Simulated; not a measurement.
Program: an electronic-structure code.

Input file:

```yaml
crystal:
  lattice:
    - [-4.156, -4.156, 0.0]
    - [4.156, -4.156, 0.0]
    - [0.0, 0.0, 5.3202]
  atoms:
    - { symbol: Si, position: [0.48390459, 0.50566128, 0.019318] }
    - { symbol: C, position: [0.1003066, 0.40692514, 0.25591878] }
    - { symbol: O, position: [0.19922409, 0.46013392, 0.04688626] }
    - { symbol: O, position: [-0.00856459, 0.20361062, 0.25817999] }
    - { symbol: O, position: [0.79091348, 0.52934128, 0.01033687] }
    - { symbol: O, position: [0.01222957, 0.82853811, 0.25943409] }
    - { symbol: Si, position: [0.44673229, 0.50225595, 0.51751408] }
    - { symbol: O, position: [0.16913313, 0.47109058, 0.47830403] }
    - { symbol: O, position: [-0.01966809, 0.1944872, 0.75951251] }
    - { symbol: O, position: [0.8625762, 0.56720415, 0.23636198] }
    - { symbol: O, position: [0.00262657, 0.79637056, 0.76389678] }
    - { symbol: Si, position: [-0.00595058, 0.0001041, -0.0123517] }
    - { symbol: Si, position: [0.4963741, 0.00362203, 0.26660012] }
    - { symbol: O, position: [0.68682818, -0.00796343, 0.01593082] }
    - { symbol: O, position: [0.48172257, 0.69807183, 0.27410193] }
    - { symbol: O, position: [0.30444119, 0.01692814, 0.01560981] }
    - { symbol: O, position: [0.52756578, 0.31326284, 0.27865591] }
    - { symbol: Si, position: [-0.00944614, -0.00436827, 0.53594482] }
    - { symbol: Si, position: [0.49467801, 0.00594698, 0.7640432] }
    - { symbol: O, position: [0.68772475, -0.01092209, 0.51401353] }
    - { symbol: O, position: [0.47201927, 0.69401584, 0.7604736] }
    - { symbol: O, position: [0.30098613, 0.01682052, 0.51323579] }
    - { symbol: O, position: [0.51155993, 0.31642633, 0.76086441] }
basis:
  ecutwfc: 420.0
kpoints:
  mp_grid: { grid: [2, 2, 3] }
hamiltonian:
  xc: pbe
  pseudopotentials: { kind: paw, paw: { folder: soft_1 } }
scf:
  occupations: { method: fermi_dirac, width: 0.02 }
  lower_state_search: "off"
  max_iter: 99
neb:
  images: 5
  f_tol: 0.05
  initial_path: linear
  max_iterations: 8
  final_atoms:
    - { symbol: Si, position: [0.48390459, 0.50566128, 0.019318] }
    - { symbol: C, position: [0.1003066, 0.40692514, 0.25591878] }
    - { symbol: O, position: [0.19922409, 0.46013392, 0.04688626] }
    - { symbol: O, position: [-0.00856459, 0.20361062, 0.25817999] }
    - { symbol: O, position: [0.79091348, 0.52934128, 0.01033687] }
    - { symbol: O, position: [0.01222957, 0.82853811, 0.25943409] }
    - { symbol: Si, position: [0.44673229, 0.50225595, 0.51751408] }
    - { symbol: O, position: [0.16913313, 0.47109058, 0.47830403] }
    - { symbol: O, position: [-0.01966809, 0.1944872, 0.75951251] }
    - { symbol: O, position: [0.8625762, 0.56720415, 0.23636198] }
    - { symbol: O, position: [0.00262657, 0.79637056, 0.76389678] }
    - { symbol: Si, position: [-0.00595058, 0.0001041, -0.0123517] }
    - { symbol: Si, position: [0.4963741, 0.00362203, 0.26660012] }
    - { symbol: O, position: [0.68682818, -0.00796343, 0.01593082] }
    - { symbol: O, position: [0.48172257, 0.69807183, 0.27410193] }
    - { symbol: O, position: [0.30444119, 0.01692814, 0.01560981] }
    - { symbol: O, position: [0.52756578, 0.31326284, 0.27865591] }
    - { symbol: Si, position: [-0.00944614, -0.00436827, 0.53594482] }
    - { symbol: Si, position: [0.49467801, 0.00594698, 0.7640432] }
    - { symbol: O, position: [0.68772475, -0.01092209, 0.51401353] }
    - { symbol: O, position: [0.47201927, 0.69401584, 0.7604736] }
    - { symbol: O, position: [0.30098613, 0.01682052, 0.51323579] }
    - { symbol: O, position: [0.51155993, 0.31642633, 0.76086441] }
  order_check: true
```

Run as:

```bash
$ dft run input.yaml --threads 2 --pin off --max-ram 5120MiB --backend cpu --events-out ev --progress --plain --runs-dir out
```

Does this input run?

The program refused the input.

```
Error: invalid value for `neb.final_atoms`: is identical to crystal.atoms — the two endpoints must differ for a path to exist
```

A run of the PBE path search behind this (23 atoms in its input) lasted 0.03 s of wall time on 2 threads of Arm Neoverse V1. The host was shared with other jobs. The program was a development build.
